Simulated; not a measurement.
**HfRu: response to strain**

HfRu is deformed so: zz strain of -2 %. What stress and forces result, by LAPW, PAW and all-electron datasets made for the crystal?

Computed with an electronic-structure code (DFT PBEsol, scalar-relativistic, unless a step's input says otherwise).

### 1 Starting point

It takes space group Pm-3m (No. 221, cubic). The conventional cell has a = 3.225 Å, b = 3.225 Å, c = 3.225 Å, α = 90.00°, β = 90.00°, γ = 90.00°. Around Hf (site symmetry m-3m) lie 8 Ru at 2.79 Å. Around Ru (site symmetry m-3m) lie 8 Hf at 2.79 Å.

Structure file:

```cif
data_structure
_symmetry_space_group_name_H-M 'P 1'
_symmetry_Int_Tables_number 1
_cell_length_a 3.2250
_cell_length_b 3.2250
_cell_length_c 3.2250
_cell_angle_alpha 90.000
_cell_angle_beta 90.000
_cell_angle_gamma 90.000
_cell_volume 33.54
loop_
_atom_site_label
_atom_site_type_symbol
_atom_site_fract_x
_atom_site_fract_y
_atom_site_fract_z
_atom_site_occupancy
Hf1 Hf 0.00000 0.00000 0.00000 1
Ru1 Ru 0.50000 0.50000 0.50000 1
```

Atoms are numbered in the order of the input: Hf1, Ru2.

### 2 After the deformation

Space group Pm-3m before, P4/mmm after.

### 3 LAPW, all electrons

Input file input.yaml:

```yaml
crystal:
  lattice:
    - [3.225, 0.0, 0.0]
    - [0.0, 3.225, 0.0]
    - [0.0, 0.0, 3.1605]
  atoms:
    - { symbol: Hf, position: [0.0, 0.0, 0.0] }
    - { symbol: Ru, position: [0.5, 0.5, 0.5] }
kpoints:
  mp_grid: { grid: [11, 11, 11] }
  band_path:
    path:
      - [0.0, 0.0, 0.0]
      - [0.0, 0.5, 0.0]
      - [0.5, 0.5, 0.0]
      - [0.0, 0.0, 0.0]
      - [0.0, 0.0, 0.5]
      - [0.0, 0.5, 0.5]
      - [0.5, 0.5, 0.5]
      - [0.0, 0.0, 0.5]
      - [0.0, 0.5, 0.0]
    npoints: 5
scf:
  occupations: { method: fermi_dirac, width: 0.08 }
hamiltonian:
  xc: pbesol
  pseudopotentials: { kind: all_electron, lapw: { basis_error: 0.0005 } }
output:
  forces: true
  stress: true
  eigenvalues: true
```

Launch:

```
dft run input.yaml --threads 1 --pin off --max-ram 3072MiB --backend cpu --events-out ev --progress --plain --runs-dir out
```

The log of the run, cut to the lines that bear on the results:

```text
LAPW: plane waves up to 8.748 Å⁻¹, error target 5.0e-4 eV per atom; small_component_spin mean_spin; Ru in spheres of 1.345 Å, 32 of its electrons in bands, Dirac shells []; Hf in spheres of 1.429 Å, 42 of its electrons in bands, Dirac shells []
[...]
Pseudopotentials: kind: all_electron
Pseudopotential: Hf, LAPW, valence charge 42, Koelling and Harmon's equation, gaussian nucleus
Pseudopotential: Ru, LAPW, valence charge 32, Koelling and Harmon's equation, gaussian nucleus
Functional definition: PBEsol
[...]
Crystal: 2 atoms, lattice volume = 32.871 Å³
Basis set: ecut = 291.5903847557574 eV, 373 PW (Γ), exchange–correlation at level 2
Bands: 45, of which v1, the nominal top of the filled ones, is band 37 counted from 1 (36 counted from 0)
Symmetry: 16 space group operations
Space group: P4/mmm (ITA 123), of the structure as read, at distance tolerance 3.2e-5 Å
k-points: 126 of 1331
[...]
SCF iter   1: F=—  HF=-533362.349319 eV  |F-HF|=—  |Δ(HF+E_count)|=         —  Δρ=5.10e-2  dr2=8.30e-1  ethr=1.12e-3  ⟨swp⟩=2.2  Hψ=33844  notcnv=0
[...]
the basis was enlarged: its passes take 602.2 KiB over the memory plan, 1 of 1 planned eigensolver slots
[...]
SCF iter  12: F=-533361.463884 eV  HF=-533361.463884 eV  |F-HF|=1.11e-8  |Δ(HF+E_count)|=   2.51e-8  Δρ=4.33e-6  dr2=9.47e-9  ethr=2.25e-10  ⟨swp⟩=2.0  Hψ=16684  notcnv=0
[...]
NSCF: frozen V_eff on 41 k-points
SCF converged after 12 iterations
Free energy (F): -533361.463884 eV
[...]
E sigma→0 (E₀):  -533361.458404 eV
Entropy (-TS):   -0.010960 eV (-5.480 meV/atom)
Fermi energy:    24.419984 eV
[...]
--- Forces (eV/Å), atoms counted from 1 ---
  atom   1  Hf     0.00000000     0.00000000     0.00000000
  atom   2  Ru    -0.00000000     0.00000000     0.00000000
[...]
--- Stress (GPa, compression-positive) ---
       -0.696275       0.000000       0.000000
        0.000000      -0.696275       0.000000
        0.000000       0.000000       4.904771
  P = ⅓ Tr σ = 1.1707 GPa (11.707 kbar)
--- Band table (eV; the first three rows and the last of 126) ---
[...]
```

Wall time 85 s (1 thread of Arm Neoverse V1, shared host); peak memory 0.73 GiB.

In short: pressure 1.17 GPa; no gap.

### 4 PAW with frozen cores

Input file input.yaml:

```yaml
crystal:
  lattice:
    - [3.225, 0.0, 0.0]
    - [0.0, 3.225, 0.0]
    - [0.0, 0.0, 3.1605]
  atoms:
    - { symbol: Hf, position: [0.0, 0.0, 0.0] }
    - { symbol: Ru, position: [0.5, 0.5, 0.5] }
kpoints:
  mp_grid: { grid: [11, 11, 11] }
scf:
  occupations: { method: fermi_dirac, width: 0.08 }
hamiltonian:
  xc: pbesol
  pseudopotentials: { kind: paw }
output:
  forces: true
  stress: true
  eigenvalues: true
  efg: { contact_densities: true }
```

Launch:

```
dft run input.yaml --threads 1 --pin off --max-ram 3072MiB --backend cpu --events-out ev --progress --plain --runs-dir out
```

The log of the run, cut to the lines that bear on the results:

```text
Ru, Hf: output.efg is read without spin–orbit coupling, which moves field gradients at and beside such atoms by some per cent and up to a factor of two; PAW files take it under magnetization.noncollinear and magnetization.spin_orbit
[...]
Pseudopotentials: kind: paw
Pseudopotential: Hf, paw, valence charge 26, recommended cutoff 420 eV (normal)
Pseudopotential: Ru, paw, valence charge 16, recommended cutoff 420 eV (normal)
[... 1 set-up line as earlier in the session ...]
[...]
Crystal: 2 atoms, lattice volume = 32.871 Å³
Basis set: ecut = 420 eV, 627 PW (Γ), exchange–correlation on 48×48×48 points (8 copies of the dense FFT grid, shifted against one another)
Bands: 26, of which v1, the nominal top of the filled ones, is band 21 counted from 1 (20 counted from 0)
[... 2 set-up lines as earlier in the session ...]
k-points: 126 of 1331
[...]
Free energy (F): -21416.043563 eV
[...]
E sigma→0 (E₀):  -21416.038070 eV
Entropy (-TS):   -0.010986 eV (-5.493 meV/atom)
Fermi energy:    23.272071 eV
[...]
--- Forces (eV/Å), atoms counted from 1 ---
  atom   1  Hf     0.00000000     0.00000000     0.00000000
  atom   2  Ru     0.00000000    -0.00000000     0.00000000
[...]
--- Stress (GPa, compression-positive) ---
       -0.706764       0.000000       0.000000
        0.000000      -0.706764       0.000000
        0.000000       0.000000       4.893094
  P = ⅓ Tr σ = 1.1599 GPa (11.599 kbar)
--- PAW observables at the nuclei: V_zz in 10²¹ V/m², potentials from the cell's mean, atoms counted from 1 ---
  atom   1  Hf V_zz =    +0.273172   η = 0.0000   by run symmetry: allowed
            electrostatic potential = -14188.058437 V   contact ρ = 7519158.877974 e/Å³
  atom   2  Ru V_zz =    -2.215219   η = 0.0000   by run symmetry: allowed
            electrostatic potential = -6804.413854 V   contact ρ = 718376.442254 e/Å³
--- Band table (eV; the first three rows and the last of 126) ---
[... band rows left out ...]
[...]
```

It took 8.1 s on 1 thread of Arm Neoverse V1, shared host; peak memory 0.45 GiB.

This run gives: pressure 1.16 GPa; no gap; Vzz Hf1 0.27 (η = 0.00), Ru2 -2.22 (η = 0.00) (10²¹ V/m²).

### 5 All-electron PAW on datasets made for the crystal

Changes to input.yaml since step 4:

```diff
@@ -14,3 +14,3 @@
   xc: pbesol
-  pseudopotentials: { kind: paw }
+  pseudopotentials: { kind: all_electron, datasets: crystal }
 output:
```

Launch:

```
dft run input.yaml --threads 1 --pin off --max-ram 3072MiB --backend cpu --events-out ev --progress --plain --runs-dir out
```

The log of the run, cut to the lines that bear on the results:

```text
[...]
band count auto-derived: 28 (N_el = 42.0; filled up to band 21; 26 by the electrons, moments and atoms)
Ru, Hf: output.efg is read without spin–orbit coupling, which moves field gradients at and beside such atoms by some per cent and up to a factor of two; PAW files take it under magnetization.noncollinear and magnetization.spin_orbit
[...]
[... 1 set-up line as earlier in the session ...]
Pseudopotential: Hf, paw, valence charge 26, recommended cutoff 400 eV (normal), Koelling and Harmon's equation, gaussian nucleus
Pseudopotential: Ru, paw, valence charge 16, recommended cutoff 400 eV (normal), Koelling and Harmon's equation, gaussian nucleus
[... 1 set-up line as earlier in the session ...]
[...]
Crystal: 2 atoms, lattice volume = 32.871 Å³
Basis set: ecut = 400 eV, 611 PW (Γ), exchange–correlation on 48×48×48 points (8 copies of the dense FFT grid, shifted against one another)
[...]
Fermi energy:    24.419987 eV
[...]
  The terms above E_closure are by the made datasets' own strengths, without shells solved beside the bands.
--- Forces (eV/Å), atoms counted from 1 ---
  atom   1  Hf     0.00000000     0.00000000     0.00000000
  atom   2  Ru     0.00000000    -0.00000000     0.00000000
[...]
--- Stress (GPa, compression-positive) ---
       -0.695284       0.000000       0.000000
        0.000000      -0.695284       0.000000
        0.000000       0.000000       4.905587
  P = ⅓ Tr σ = 1.1717 GPa (11.717 kbar)
--- PAW observables at the nuclei: V_zz in 10²¹ V/m², potentials from the cell's mean, atoms counted from 1 ---
  atom   1  Hf V_zz =    +0.251408   η = 0.0000   by run symmetry: allowed
            electrostatic potential = -14185.357786 V   contact ρ = 7515646.100973 e/Å³
  atom   2  Ru V_zz =    -2.297075   η = 0.0000   by run symmetry: allowed
            electrostatic potential = -6802.718728 V   contact ρ = 718404.956336 e/Å³
--- Band table (eV; the first three rows and the last of 126) ---
[... band rows left out ...]
[...]
```

Run time: 35 s. Hardware: 1 thread of Arm Neoverse V1, shared host; peak memory 0.87 GiB.

This run gives: pressure 1.17 GPa; no gap; Vzz Hf1 0.25 (η = 0.00), Ru2 -2.30 (η = 0.00) (10²¹ V/m²).

### 6 Stress and forces compared

Stress (GPa, compression positive):

```
          method     xx     yy    zz    yz    xz    xy
            LAPW  -0.70  -0.70  4.90  0.00  0.00  0.00
             PAW  -0.71  -0.71  4.89  0.00  0.00  0.00
crystal datasets  -0.70  -0.70  4.91  0.00  0.00  0.00
```

| method | pressure (GPa) | Vzz Hf1 (10²¹ V/m²) | Vzz Ru2 (10²¹ V/m²) | SCF cycles, all passes |
| --- | --- | --- | --- | --- |
| LAPW | 1.17 | – | – | 12 |
| PAW | 1.16 | 0.27 | -2.22 | 7 |
| crystal datasets | 1.17 | 0.25 | -2.30 | 11 |

### 7 Results

| quantity | value |
| --- | --- |
| pressure | LAPW 1.17, PAW 1.16, crystal datasets 1.17 GPa |
| largest shear or deviatoric stress (LAPW) | 3.73 GPa |

In words: The largest part of the stress beyond the pressure is 3.73 GPa in size, in the zz component; the atoms are carried along and not relaxed. No run of the undeformed cell stands beside it, so the pressure holds what the given cell had before the change. PAW: stress within 0.01 GPa of LAPW. Crystal datasets: stress within 0.01 GPa of LAPW. Spin-orbit coupling is left out, though the cell holds Hf; in elements this heavy it can shift bands and gaps by tenths of an eV.
